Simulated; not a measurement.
# AlGaH (doublet): correlated methods under varied settings at distance Al1–Ga2 = 4.874 Å

What do other methods and options give for AlGaH (doublet) at this geometry, and how long do they take?

Computed with an electronic-structure code, Gaussian basis. Level: the settings change from run to run.

15 further runs of the same task are left out: 14 that didn't finish, 1 set aside as unsound or not needed.

### Step 1. What is computed

The geometry derives from a PBE0/def2-TZVP stationary point (not a proven minimum). One bond is set to the value named and the two fragments are kept rigid. No spin-orbit coupling is included. The filled d shell of Ga may be among the frozen orbitals whatever the setting's name suggests; the logs give the count.

3 atoms, charge 0, spin multiplicity 2.

Atoms are counted from 1 here; the program's logs count them from 0.

Bond lengths: Al1–H3 1.622 Å.

### Step 2. CCSD(T)/6-31G

in.yaml

```yaml
crystal:
  periodic: [false, false, false]
  atoms:
    - {symbol: Al, position_ang: [0.000000, 0.000000, 1.084067]}
    - {symbol: Ga, position_ang: [0.000000, 0.000000, -3.789933]}
    - {symbol: H, position_ang: [0.000000, 0.000000, 2.705867]}
basis:
  gaussian: {orbitals: 6-31G}
magnetization: {spin_polarized: false, initial_magnetization: 1}
hamiltonian: {xc: {name: r2SCAN}}
correlation: {method: ccsd_t, electrons: all}
scf: {lower_state_search: off}
```

Command:

```bash
> dft run in.yaml --threads 1 --pin off --events-out ev --progress --plain --max-ram 2393MiB
```

The log of the run, cut to the lines that bear on the results:

```text
Functional definition: r2SCAN
  name "r2SCAN"
  cite "Furness, Kaplan, Ning, Perdew & Sun, J. Phys. Chem. Lett. 11, 8208 (2020) doi:10.1021/acs.jpclett.0c02405"
  cite "Furness, Kaplan, Ning, Perdew & Sun, J. Phys. Chem. Lett. 11, 9248 (2020) doi:10.1021/acs.jpclett.0c03077"
  parent r2scan
[...]
422 factors; integrals over basis functions are off by at most 3.8e-4 eV
[...]
mean field -58976.41275278 eV, -2167.3431930162 hartree, gradient 7.7e-7 eV, S^2 0.750000; 0 other end points of the search recorded, 0 dependent functions left out
reference -58921.13500519 eV, -2165.3117732609 hartree; 23, 22 occupied and 21, 22 virtual orbitals, 422 factors
second order -7.42252741 eV of doubles, -0.24353124 eV of singles
cycle   1  -7.16994177 eV  change    4.9e-1 eV  update   9.3e-2
[...]
cycle  12  -7.65616786 eV  change    2.8e-5 eV  update   1.9e-5
perturbative correction -0.11670063 eV, -0.0042886689 hartree
Total energy: -58928.90787368 eV, -2165.5974209093 hartree
Checks for a lower state left out: stability, starts, cluster_reference, orbital_swaps, neighbouring_geometries, increment
```

Wall time 5.5 s (1 thread of Arm Neoverse V2, shared host).

From the report: correlation -7.7729 eV; T1 0.019; largest double amplitude 0.09. The orbitals are Kohn-Sham ones, so correlation energy and T1 don't compare with those on Hartree-Fock orbitals.

### Step 3. MP2 on UHF/6-31G

in.yaml

```yaml
crystal:
  periodic: [false, false, false]
  atoms:
    - {symbol: Al, position_ang: [0.000000, 0.000000, 1.084067]}
    - {symbol: Ga, position_ang: [0.000000, 0.000000, -3.789933]}
    - {symbol: H, position_ang: [0.000000, 0.000000, 2.705867]}
basis:
  gaussian: {orbitals: 6-31G}
magnetization: {spin_polarized: true, initial_magnetization: 1}
correlation: {method: mp2, electrons: all}
output: {forces: true}
```

Launched as before.

The log of the run, cut to the lines that bear on the results:

```text
Functional definition: HF
  name "HF"
  cite "Fock, Z. Phys. 61, 126 (1930) doi:10.1007/BF01340294"
  parent pbe
[...]
422 factors; integrals over basis functions are off by at most 3.8e-4 eV
[...]
mean field -58921.45121841 eV, -2165.3233938823 hartree, gradient 9.2e-9 eV, S^2 0.752603; 27 other end points of the search recorded, 0 dependent functions left out
reference -58921.45121841 eV, -2165.3233938823 hartree; 23, 22 occupied and 21, 22 virtual orbitals, 422 factors
second order -7.27374637 eV of doubles, -0.00000000 eV of singles
[...]
WARN: the results are in doubt because the forces break the atoms' symmetry
Total energy: -58928.72496478 eV, -2165.5906991313 hartree
Atom 0 at     0.000000     0.000000     1.084067 Å, force    -0.041419     0.026509    -1.173975 eV/Å
Atom 1 at     0.000000     0.000000    -3.789933 Å, force     0.010341    -0.006619     0.089506 eV/Å
Atom 2 at     0.000000     0.000000     2.705867 Å, force     0.031078    -0.019891     1.084469 eV/Å
Dipole moment:     0.001606    -0.001028     0.331684 e Å
In doubt: the forces break the atoms' symmetry
```

Run time: 5 s. Hardware: 1 thread of Arm Neoverse V2, shared host.

From the report: ⟨S²⟩ of the determinant 0.753 (pure doublet: 0.75). Mind the lines of doubt at the end of the log.

### Step 4. NEVPT2(5,4)/6-31G

Changes to in.yaml since step 3:

```diff
@@ -8,4 +8,3 @@
   gaussian: {orbitals: 6-31G}
-magnetization: {spin_polarized: true, initial_magnetization: 1}
-correlation: {method: mp2, electrons: all}
-output: {forces: true}
+magnetization: {spin_polarized: false, initial_magnetization: 1}
+correlation: {method: sc_nevpt2, electrons: outside_noble_gas, active_space: {window: {electrons: 5, orbitals: 4}}}
```

Launched as before.

The log of the run, cut to the lines that bear on the results:

```text
Functional definition: HF
  name "HF"
  cite "Fock, Z. Phys. 61, 126 (1930) doi:10.1007/BF01340294"
  parent pbe
[...]
422 factors; integrals over basis functions are off by at most 3.8e-4 eV
[...]
mean field -58921.44444219 eV, -2165.3231448609 hartree, gradient 7.1e-7 eV, S^2 0.750000; 11 other end points of the search recorded, 0 dependent functions left out
reference -58921.44444219 eV, -2165.3231448609 hartree; 23, 22 occupied and 21, 22 virtual orbitals, 422 factors
state -58921.85721610 eV, -2165.3383140226 hartree
state -58921.85721610 eV, -2165.3383140226 hartree; corrected -58922.75236160 eV, -2165.3712100128 hartree
state -58921.76157495 eV, -2165.3347992750 hartree
state -58921.76157495 eV, -2165.3347992750 hartree; corrected -58922.71215767 eV, -2165.3697325457 hartree
state -58921.85721610 eV, -2165.3383140226 hartree; corrected -58922.75236160 eV, -2165.3712100128 hartree
state -58921.76603153 eV, -2165.3349630513 hartree
state -58921.76603153 eV, -2165.3349630513 hartree; corrected -58922.73611694 eV, -2165.3706130326 hartree
state -58921.85721610 eV, -2165.3383140226 hartree; corrected -58922.75236160 eV, -2165.3712100128 hartree
Total energy: -58922.75236160 eV, -2165.3712100128 hartree
```

It took 8 s on 1 thread of Arm Neoverse V2, shared host.

From the report: 12 determinants; active occupations 2.00, 1.97, 1.00, 0.03.

### Step 5. CISD/cc-pVDZ

in.yaml

```yaml
crystal:
  periodic: [false, false, false]
  atoms:
    - {symbol: Al, position_ang: [0.000000, 0.000000, 1.084067]}
    - {symbol: Ga, position_ang: [0.000000, 0.000000, -3.789933]}
    - {symbol: H, position_ang: [0.000000, 0.000000, 2.705867]}
basis:
  gaussian: {orbitals: cc-pVDZ}
magnetization: {spin_polarized: false, initial_magnetization: 1}
correlation: {active_space: {ras: {orbitals: [8, 1, 27], electrons: 17, max_holes: 2, max_particles: 2}, fixed_orbitals: true}}
scf: {lower_state_search: full}
```

Same command.

The log of the run, cut to the lines that bear on the results:

```text
Functional definition: HF
  name "HF"
  cite "Fock, Z. Phys. 61, 126 (1930) doi:10.1007/BF01340294"
  parent pbe
[...]
548 factors; integrals over basis functions are off by at most 1.1e-3 eV
[...]
mean field -58930.18672504 eV, -2165.6444178301 hartree, gradient 1.5e-6 eV, S^2 0.750000; 15 other end points of the search recorded, 0 dependent functions left out
reference -58930.18672504 eV, -2165.6444178301 hartree; 23, 22 occupied and 27, 28 virtual orbitals, 548 factors
state -58933.60839980 eV, -2165.7701620581 hartree
Total energy: -58933.60839980 eV, -2165.7701620581 hartree
```

Run time: 8 s. Hardware: 1 thread of Arm Neoverse V2, shared host.

From the report: 31,629 determinants.

### Step 6. HF/def2-SVPD

in.yaml

```yaml
crystal:
  periodic: [false, false, false]
  atoms:
    - {symbol: Al, position_ang: [0.000000, 0.000000, 1.084067]}
    - {symbol: Ga, position_ang: [0.000000, 0.000000, -3.789933]}
    - {symbol: H, position_ang: [0.000000, 0.000000, 2.705867]}
basis:
  gaussian: {orbitals: def2-SVPD, fitting: {mean_field: def2-universal-jkfit}}
magnetization: {spin_polarized: true, initial_magnetization: 1}
hamiltonian: {xc: hf}
output: {orbitals: {seedname: orbitals}}
```

The command is unchanged.

The log of the run, cut to the lines that bear on the results:

```text
Functional definition: HF
  name "HF"
  cite "Fock, Z. Phys. 61, 126 (1930) doi:10.1007/BF01340294"
  parent pbe
[...]
412 factors; integrals over basis functions are off by at most 4.2e-1 eV
[...]
mean field -58922.19295702 eV, -2165.3506522736 hartree, gradient 5.0e-6 eV, S^2 0.909377; 8 other end points of the search recorded, 0 dependent functions left out
reference -58922.19295702 eV, -2165.3506522736 hartree; 23, 22 occupied and 47, 48 virtual orbitals, 412 factors
Total energy: -58922.19295702 eV, -2165.3506522736 hartree
```

Run time: 7.5 s. Hardware: 1 thread of Arm Neoverse V2, shared host.

From the report: ⟨S²⟩ of the determinant 0.909 (pure doublet: 0.75).

### Step 7. CCSDT on ROHF/6-31G*

in.yaml

```yaml
crystal:
  periodic: [false, false, false]
  atoms:
    - {symbol: Al, position_ang: [0.000000, 0.000000, 1.084067]}
    - {symbol: Ga, position_ang: [0.000000, 0.000000, -3.789933]}
    - {symbol: H, position_ang: [0.000000, 0.000000, 2.705867]}
basis:
  gaussian: {orbitals: "6-31G*"}
magnetization: {spin_polarized: false, initial_magnetization: 1}
correlation: {method: ccsdt, electrons: outside_noble_gas}
```

Launched as before.

The log of the run, cut to the lines that bear on the results:

```text
Functional definition: HF
  name "HF"
  cite "Fock, Z. Phys. 61, 126 (1930) doi:10.1007/BF01340294"
  parent pbe
[...]
840 factors; integrals over basis functions are off by at most 1.8e-7 eV
[...]
mean field -58923.04781739 eV, -2165.3820678129 hartree, gradient 3.0e-6 eV, S^2 0.750000; 11 other end points of the search recorded, 0 dependent functions left out
[...]
determinant -58923.04781739 eV, -2165.3820678129 hartree, with singles and doubles -58925.94238060 eV, -2165.4884410488 hartree
determinant -58922.90747586 eV, -2165.3769103568 hartree, with singles and doubles -58925.83909695 eV, -2165.4846454447 hartree
determinant -58920.62205390 eV, -2165.2929226486 hartree, with singles and doubles -58923.84343420 eV, -2165.4113061912 hartree
determinant -58923.04781739 eV, -2165.3820678129 hartree, with singles and doubles -58925.94167373 eV, -2165.4884150717 hartree
determinant -58922.90747586 eV, -2165.3769103568 hartree, with singles and doubles -58925.83690491 eV, -2165.4845648886 hartree
19 core orbitals not correlated: weight in the atoms' cores, before any rotation towards them, 1.000 or more for the frozen orbitals, at most 0.000 for the correlated occupied ones
reference -58923.04781739 eV, -2165.3820678129 hartree; 4, 3 occupied and 33, 34 virtual orbitals, 840 factors
second order -1.96236540 eV of doubles, -0.04158148 eV of singles
cycle   1  -2.56739419 eV  change   -5.6e-1 eV  update   8.5e-2
[...]
cycle  24  -2.94853015 eV  change    2.5e-9 eV  update   3.5e-7
Total energy: -58925.99634754 eV, -2165.4904242972 hartree
```

Run time: 16 s. Hardware: 1 thread of Arm Neoverse V2, shared host.

From the report: correlation -2.9485 eV; T1 0.019; largest double amplitude 0.09.

### Step 8. The runs in one table

Where basis and cores are those of an earlier FCI/6-31G run (-58923.5123 eV), and the state is the same kind, the miss against it is given. † marks a result that the program doubts.

```tsv
level	correlated	functions	energy (eV)	from FCI (meV)	time
CCSD(T)/6-31G (on r2SCAN orbitals)	all	44	-58928.9079		5.5 s
MP2 on UHF/6-31G †	all	44	-58928.7250		5 s
NEVPT2(5,4)/6-31G	outside noble gas	44	-58922.7524	760.0	8 s
CISD/cc-pVDZ	valence	50	-58933.6084		8 s
HF/def2-SVPD		70	-58922.1930		7.5 s
CCSDT on ROHF/6-31G*	outside noble gas	56	-58925.9963		16 s
```

### Step 9. Results

| quantity | value |
| --- | --- |
| runs | 6 |
| quickest | MP2 on UHF/6-31G †, 5 s |
| slowest | CCSDT on ROHF/6-31G*, 16 s |

**Reading.** Total energies in different bases, with other cores or another treatment of relativity can't be set against each other. CCSDT on ROHF/6-31G* took 3 times as long as MP2 on UHF/6-31G †; the jobs differ in more than the method.
